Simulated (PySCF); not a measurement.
**Phosphorus: the same states on changed settings**

One table from this session's results is given with a row withheld; the runs are named, their logs left out.

Program: PySCF 2.14.0. Level of theory: unrestricted determinants in a Gaussian basis, no spin-orbit coupling in the energies. These are calculated values, not measurements, unless marked.

## What is computed

- Element: phosphorus (Z = 15)
- Basis: cc-pV(D+d)Z
- Hamiltonian: the non-relativistic Hamiltonian (point nucleus)
- State 1: P: [Ne] 3s2 3p3, high-spin 4S determinant
- State 2: P⁺: [Ne] 3s2 3p2, high-spin 3P determinant
- Methods: UHF, LDA, M06-2X, MP2, CCSD(T)
- Core shells frozen in the correlated runs: valence: [Ne] (for P)

Outer shells as boxes (Hund's rule):

P [Ne] 3s2 3p3
```
[Ne] core
3s [↑↓]
3p [↑ ][↑ ][↑ ]
```

P+ [Ne] 3s2 3p2
```
[Ne] core
3s [↑↓]
3p [↑ ][↑ ][  ]
```

The sound run (cc-pV(D+d)Z, the non-relativistic Hamiltonian (point nucleus), symmetry-adapted start, fine grid, valence correlation) gave:

```csv
species,method,energy (hartree)
P,UHF,-340.70905
P,LDA,-339.98225
P,M06-2X,-341.23377
P,MP2 (valence),-340.77357
P,CCSD(T) (valence),-340.79336
P⁺,UHF,-340.34417
P⁺,LDA,-339.59459
P⁺,M06-2X,-340.85508
P⁺,MP2 (valence),-340.39448
P⁺,CCSD(T) (valence),-340.41703
```

The runs were made by one driver on top of PySCF. The scripts below sum up each run's settings (the driver also hands on starting orbitals that pick excited configurations, and frozen orbitals as a list rather than a count), and the logs come from the driver's own runs.

The first run:

It was started by

```sh
$ OMP_NUM_THREADS=1 python atomrun2.py TASK.json OUT
```

input.py reads:

```python
from pyscf import gto, scf, dft, mp, cc
import basis_set_exchange as bse
mol = gto.M(atom="P 0 0 0", charge=0, spin=3, symmetry="D2h",
            basis=gto.basis.parse(bse.get_basis("cc-pV(D+d)Z", elements=["P"], fmt="nwchem", header=False)))
mf = scf.UHF(mol)
mf.irrep_nelec = {'Ag': (3, 3), 'B1u': (2, 1), 'B2u': (2, 1), 'B3u': (2, 1)}
mf.init_guess = "1e"
mf.max_cycle = 50
mf.level_shift = 0.5
mf.conv_check = False  # no last unshifted cycle
mf.kernel()
```

Among the steps run: Changed run, P; Changed run, P⁺, method by method.

One of the session's tables, all rows but one given; the rest of the session is left out.

Ionisation energy of P:

| method | sound run (eV) |
| --- | --- |
| UHF | 9.929 |
| LDA | 10.549 |
| M06-2X | ? |
| MP2 | 10.316 |
| SCS-MP2 | 10.174 |
| CCSD | 10.236 |
| CCSD(T) | 10.240 |

Estimate the missing values for M06-2X.

**Answer.** sound run (eV): 10.305. In the column «sound run (eV)» it lies between CCSD(T) (10.240) and MP2 (10.316).

To keep in mind: A level shift leaves the converged SCF energy unchanged but raises the virtual orbital energies, which shrinks MP2 if it is not removed, as here.

Timing: 16 of the runs behind this (PySCF) took 0.05 to 0.46 s of wall time each (median 0.11 s), on one thread of Intel Xeon Platinum 8375C. The hosts were shared with other jobs. Work shared with other runs, such as the integrals, isn't counted.
